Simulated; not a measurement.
# LaPtGe (I4_1md): probes of nuclei, edges and cores

Aim: for LaPtGe (I4_1md) in the cell below, make these runs: field gradients and densities at the nuclei; the cell as listed in the source, atoms relaxed.

Method: DFT PBE, scalar-relativistic, plane waves, PAW.

**1. The structure to begin with**

The structure is tetragonal, space group I4_1md (No. 109). The conventional cell has a = 4.301 Å, b = 4.301 Å, c = 15.153 Å, α = 90.00°, β = 90.00°, γ = 90.00°. Around La (site symmetry 2mm) lie 6 Ge at 3.28 to 3.35 Å and 6 Pt at 3.29 to 3.31 Å. Ge (site symmetry 2mm) is surrounded by 3 Pt at 2.50 to 2.51 Å. Pt (site symmetry 2mm) is surrounded by 3 Ge at 2.50 to 2.51 Å.

As a file:

```
CELL_PARAMETERS angstrom
-2.15075 2.15075 7.57634
2.15075 -2.15075 7.57634
2.15075 2.15075 -7.57634
ATOMIC_POSITIONS crystal
La 0.49961 0.99961 0.50000
La 0.74961 0.74961 0.00000
Ge 0.91928 0.41928 0.50000
Ge 0.16928 0.16928 0.00000
Pt 0.08511 0.58511 0.50000
Pt 0.33511 0.33511 0.00000
```

An earlier run at PBE left this cell at 23.364 Å³/atom and -0.03 GPa (14×14×14 mesh).

**2. Field gradients and densities at the nuclei**

Contents of input.yaml:

```yaml
crystal:
  lattice:
    - [-2.1507493639, 2.1507493639, 7.5763363534]
    - [2.1507493639, -2.1507493639, 7.5763363534]
    - [2.1507493639, 2.1507493639, -7.5763363534]
  atoms:
    - { symbol: La, position: [0.4996114584, 0.9996114584, 0.5] }
    - { symbol: La, position: [0.7496114584, 0.7496114584, 0.0] }
    - { symbol: Ge, position: [0.919276262, 0.419276262, 0.5] }
    - { symbol: Ge, position: [0.169276262, 0.169276262, 0.0] }
    - { symbol: Pt, position: [0.0851112796, 0.5851112796, 0.5] }
    - { symbol: Pt, position: [0.3351112796, 0.3351112796, 0.0] }
basis:
  ecutwfc: 420
  ecutrho_ratio: 4
kpoints:
  mp_grid: { grid: [14, 14, 14] }
hamiltonian:
  xc: pbe
scf:
  occupations: { method: gaussian, width: 0.05 }
output:
  forces: true
  stress: true
  eigenvalues: true
  efg:
    contact_densities: true
    quadrupole_moments_barn: { La: 0.206, Ge: -0.196 }
```

The run is started by

```console
> dft run input.yaml --threads 4 --pin off --max-ram 10240MiB --backend cpu --events-out ev --progress --plain --runs-dir out
```

The program printed:

```text
Warning: RAYON_NUM_THREADS=4 ignored (pool sized by the plan → 4); use --threads N
basis.fft_grid_basis auto: the FFT boxes are laid along the combinations [[1, 0, 1], [0, 1, 1], [0, 0, 1]] of the cell's own vectors, 4.301, 4.301 and 8.164 Å long. The dense box has 30×30×60 points. Along the cell's own vectors, as sized, it would have 60×60×60, 4.00 times as many. Of the 8 symmetry operations that the crystal satisfies within crystal.symmetry.tolerance (time reversal apart; of a slab, those that keep its plane) the dense box along the cell's own vectors carries 8, and the one as laid loses 7 of those. basis.fft_grid_basis: typed keeps the cell's own vectors: state it where this run's energies or levels are differenced outside the engine with another run's, or held beside a run that keeps those vectors.
La, Pt: output.efg is read without spin–orbit coupling, which moves field gradients at and beside such atoms by some per cent and up to a factor of two; PAW files take it under magnetization.noncollinear and magnetization.spin_orbit
Engine: dft, aarch64-unknown-linux-gnu
Pseudopotentials: kind: paw
Pseudopotential: La, paw, valence charge 11, recommended cutoff 420 eV (normal), La.paw
Pseudopotential: Ge, paw, valence charge 14, recommended cutoff 420 eV (normal), Ge.paw
Pseudopotential: Pt, paw, valence charge 18, recommended cutoff 420 eV (normal), Pt.paw
Functional definition: PBE
  parameter kappa = 0.804
  parameter beta = 0.06672455060314922
  exchange = pbe_x(kappa = kappa, mu = beta*pi^2/3)
  correlation = pbe_c(beta = beta)
Crystal: 6 atoms, lattice volume = 140.184 Å³
Basis set: ecut = 420 eV, 2737 PW (Γ), FFT grids on a1+a3, a2+a3, a3, exchange–correlation on 60×60×120 points (8 copies of the dense FFT grid, shifted against one another)
Bands: 52, of which v1, the nominal top of the filled ones, is band 43 counted from 1 (42 counted from 0)
Symmetry: 8 space group operations
Space group: I41md (ITA 109), of the structure as read, at distance tolerance 5.2e-5 Å
k-points: 244 of 2744 (time reversal used)
Non-local potential: La, projectors of the file, l = 0: 3, l = 1: 2, l = 2: 2, l = 3: 3
Non-local potential: Ge, projectors of the file, l = 0: 2, l = 1: 2, l = 2: 3, l = 3: 1
Non-local potential: Pt, projectors of the file, l = 0: 3, l = 1: 2, l = 2: 2, l = 3: 1
PAW form: soft (Blöchl's): semilocal exchange-correlation on the pseudo side does not see the compensation charge
PAW one-centre angular grid: La, 590 points (default); XC on 64 Gauss nodes
PAW one-centre angular grid: Ge, 590 points (default); XC on 64 Gauss nodes
PAW one-centre angular grid: Pt, 590 points (default); XC on 64 Gauss nodes
Initial density: superposition of atomic densities (neutral atoms: chi_scale 0, normalization atom), corrected by the library's trained network
Initial wavefunctions: pseudopotential atomic-orbital guess
Functional: x = pbe(κ = 0.804, μ = 0.2195149727645171), c = pbe(β = 0.06672455060314922)
SCF iter   1: F=—  HF=-46142.745933 eV  |F-HF|=—  |Δ(HF+E_count)|=         —  Δρ=3.53e-3  dr2=2.37e-2  ethr=1.77e-3  ⟨swp⟩=6.1  Hψ=46851  notcnv=0  defer=6
preconditioner: auto → Kerker (q_TF=auto, 2.515 Å⁻¹)  [metal: Δε(μ)=0.006 eV  Ē_g=13.694 eV  σ=0.050 eV  W_gap=0.07  n_scr=34 (ndim 8)  ℏωp=25.5 eV  f_vac=0.000  D(μ)=4.62/eV (n_scr^D=32)]
SCF iter   2: F=—  HF=-46142.745528 eV  |F-HF|=—  |Δ(HF+E_count)|=   4.05e-4  Δρ=1.82e-3  dr2=6.01e-3  ethr=2.76e-5  ⟨swp⟩=2.7  Hψ=26031  notcnv=0  defer=107
SCF iter   3: F=—  HF=-46142.745122 eV  |F-HF|=—  |Δ(HF+E_count)|=   4.06e-4  Δρ=9.14e-4  dr2=2.27e-3  ethr=6.98e-6  ⟨swp⟩=1.5  Hψ=12316  notcnv=0  defer=107
SCF iter   4: F=—  HF=-46142.744744 eV  |F-HF|=—  |Δ(HF+E_count)|=   3.78e-4  Δρ=2.56e-4  dr2=1.28e-4  ethr=2.64e-6  ⟨swp⟩=2.0  Hψ=19885  notcnv=0  defer=107
SCF iter   5: F=—  HF=-46142.744732 eV  |F-HF|=—  |Δ(HF+E_count)|=   1.24e-5  Δρ=7.74e-5  dr2=1.40e-5  ethr=1.48e-7  ⟨swp⟩=2.1  Hψ=19730  notcnv=0  defer=107
SCF iter   6: F=—  HF=-46142.744738 eV  |F-HF|=—  |Δ(HF+E_count)|=   6.10e-6  Δρ=3.13e-5  dr2=1.44e-6  ethr=1.63e-8  ⟨swp⟩=2.0  Hψ=20928  notcnv=0  defer=199
SCF iter   7: F=—  HF=-46142.744737 eV  |F-HF|=—  |Δ(HF+E_count)|=   1.02e-6  Δρ=1.17e-5  dr2=1.28e-7  ethr=1.68e-9  ⟨swp⟩=2.5  Hψ=21975  notcnv=0  defer=354
SCF iter   8: F=-46142.744737 eV  HF=-46142.744737 eV  |F-HF|=5.48e-9  |Δ(HF+E_count)|=   3.38e-8  Δρ=3.11e-6  dr2=1.35e-8  ethr=1.16e-10  ⟨swp⟩=11.9  Hψ=59185  notcnv=0
SCF 1 converged in 8 iterations: F = -46142.744737 eV  dr2 = 1.35e-8
SCF converged after 8 iterations
Free energy (F): -46142.744737 eV
Harris-Foulkes:  -46142.744737 eV  (|F-HF|=5.48e-9)
Internal energy: -46142.738813 eV  (E = F + TS)
E sigma→0 (E₀):  -46142.741775 eV
Entropy (-TS):   -0.005923 eV (-0.987 meV/atom)
Fermi energy:    13.624547 eV
--- Per-component energies (eV) ---
  E_band       = -782.401964
  E_kinetic    = 1884.177124
  E_local      = -10219.948053  (includes V_loc(G=0)·N_el)
  E_nonlocal   = 1427.430837
  E_hartree    = 4246.530930
  E_xc         = -955.299834
  E_vxc        = -1032.504369  (∫ρ·V_xc dr)
  E_paw        = -33782.769736  (= ΣΔE_a)
  E_vpaw       = -1334.616179  (= ΣTr[D̂ρ^β])
  E_aug_tail   = 0.001026  (compensation charges beyond the density's cutoff)
  E_ewald      = -8742.861107
  E_smearing   = -0.005923  (= −TS)
  E_closure    = -0.000000  (closes the sum)
  Σ components = -46142.744737   (vs F -46142.744737, Δ=0.00e0)
--- Forces (eV/Å), atoms counted from 1 ---
  atom   1  La    -0.00000000    -0.00000000    -0.00249149
  atom   2  La    -0.00000000     0.00000000    -0.00249149
  atom   3  Ge     0.00000000    -0.00000000     0.00289650
  atom   4  Ge    -0.00000000     0.00000000     0.00289650
  atom   5  Pt     0.00000000     0.00000000    -0.00039674
  atom   6  Pt     0.00000000    -0.00000000    -0.00039674
  max |Σ_I F_I| component: 1.65e-5 eV/Å
--- Stress (GPa, compression-positive) ---
       -0.035301      -0.000000       0.000000
       -0.000000      -0.035301       0.000000
        0.000000       0.000000      -0.018872
  P = ⅓ Tr σ = -0.0298 GPa (-0.298 kbar)
--- PAW observables at the nuclei: V_zz in 10²¹ V/m², potentials from the cell's mean, atoms counted from 1 ---
  atom   1  La V_zz =    +3.301766   η = 0.6882   by run symmetry: allowed   C_q = +16.4463 MHz
            electrostatic potential = -9879.070496 V   contact ρ = 2247076.770914 e/Å³
  atom   2  La V_zz =    +3.301766   η = 0.6882   by run symmetry: allowed   C_q = +16.4463 MHz
            electrostatic potential = -9879.070496 V   contact ρ = 2247076.770914 e/Å³
  atom   3  Ge V_zz =    +3.819735   η = 0.1599   by run symmetry: allowed   C_q = -18.1027 MHz
            electrostatic potential = -4329.081423 V   contact ρ = 210250.932591 e/Å³
  atom   4  Ge V_zz =    +3.819735   η = 0.1599   by run symmetry: allowed   C_q = -18.1027 MHz
            electrostatic potential = -4329.081423 V   contact ρ = 210250.932591 e/Å³
  atom   5  Pt V_zz =   +34.491287   η = 0.0010   by run symmetry: allowed
            electrostatic potential = -16117.277027 V   contact ρ = 12084660.743572 e/Å³
  atom   6  Pt V_zz =   +34.491287   η = 0.0010   by run symmetry: allowed
            electrostatic potential = -16117.277027 V   contact ρ = 12084660.743572 e/Å³
--- Band table (eV; the first three rows and the last of 244) ---
  k-point 0: bands = ["-84.7257", "-84.7257", "-39.0123", "-39.0110", "-39.0055", "-39.0055", "-38.8583", "-38.8583", "-19.0054", "-18.9812", "-10.3898", "-10.3875", "-10.3765", "-10.3760", "-10.3723", "-10.3723", "-10.3680", "-10.3646", "-10.3646", "-10.3609", "-3.0011", "-2.6484", "-2.6484", "-2.6176", "-2.6087", "-2.6087", "3.7341", "5.1312", "8.4735", "8.9019", "9.5100", "9.5100", "9.9074", "10.0697", "10.3792", "10.3792", "10.4027", "10.5776", "10.8386", "13.3062", "13.3062", "13.8807", "14.0075", "14.0075", "14.0440", "14.4077", "15.5363", "15.5363", "15.5425", "15.6497", "15.6738", "15.7541"]
  k-point 1: bands = ["-84.7257", "-84.7257", "-39.0123", "-39.0110", "-39.0055", "-39.0055", "-38.8583", "-38.8583", "-19.0036", "-18.9802", "-10.3895", "-10.3873", "-10.3767", "-10.3761", "-10.3724", "-10.3722", "-10.3680", "-10.3649", "-10.3648", "-10.3609", "-2.9897", "-2.6687", "-2.6612", "-2.6324", "-2.6221", "-2.6094", "3.8257", "5.1367", "8.5337", "8.9359", "9.4375", "9.5323", "9.9314", "10.0672", "10.2561", "10.3969", "10.5633", "10.5639", "10.8215", "12.9577", "13.2449", "13.7253", "13.7578", "13.9754", "14.4726", "14.5699", "15.4890", "15.5021", "15.5793", "15.6402", "15.6789", "15.7499"]
  k-point 2: bands = ["-84.7257", "-84.7257", "-39.0122", "-39.0110", "-39.0057", "-39.0056", "-38.8584", "-38.8584", "-18.9985", "-18.9775", "-10.3888", "-10.3867", "-10.3770", "-10.3764", "-10.3727", "-10.3720", "-10.3678", "-10.3657", "-10.3655", "-10.3609", "-2.9583", "-2.7185", "-2.6957", "-2.6788", "-2.6573", "-2.6073", "4.0664", "5.1504", "8.6628", "9.0324", "9.2926", "9.6259", "9.9790", "10.0004", "10.2853", "10.4132", "10.5450", "10.6068", "10.8667", "12.4833", "12.7968", "13.3250", "13.6406", "14.0642", "14.8342", "14.9574", "15.3462", "15.4751", "15.5683", "15.6051", "15.6882", "15.7493"]
  k-point 243: bands = ["-84.7257", "-84.7257", "-39.0117", "-39.0117", "-39.0055", "-39.0055", "-38.8583", "-38.8583", "-18.9933", "-18.9933", "-10.3889", "-10.3889", "-10.3763", "-10.3763", "-10.3722", "-10.3722", "-10.3647", "-10.3647", "-10.3642", "-10.3642", "-2.8181", "-2.8181", "-2.6609", "-2.6609", "-2.5958", "-2.5958", "4.3642", "4.3642", "8.7251", "8.7251", "9.4138", "9.4138", "10.0518", "10.0518", "10.4880", "10.4880", "10.5101", "10.5101", "11.8920", "11.8920", "13.2918", "13.2918", "14.0396", "14.0396", "14.4344", "14.4344", "15.5579", "15.5579", "15.6585", "15.6585", "15.6777", "15.6777"]
```

It took 56 s on 4 threads of Arm Neoverse V1, shared host; peak memory 1.4 GiB.

Read off: volume 23.364 Å³/atom, pressure -0.03 GPa, metallic.

| site | Vzz (10²¹ V/m²) | η | isotope | CQ (MHz) |
| --- | --- | --- | --- | --- |
| La1 | 3.302 | 0.69 | 139La | 16.45 |
| La2 | 3.302 | 0.69 | 139La | 16.45 |
| Ge3 | 3.820 | 0.16 | 73Ge | -18.10 |
| Ge4 | 3.820 | 0.16 | 73Ge | -18.10 |
| Pt5 | 34.491 | 0.00 | - | - |
| Pt6 | 34.491 | 0.00 | - | - |

[end of part 1 of 2]
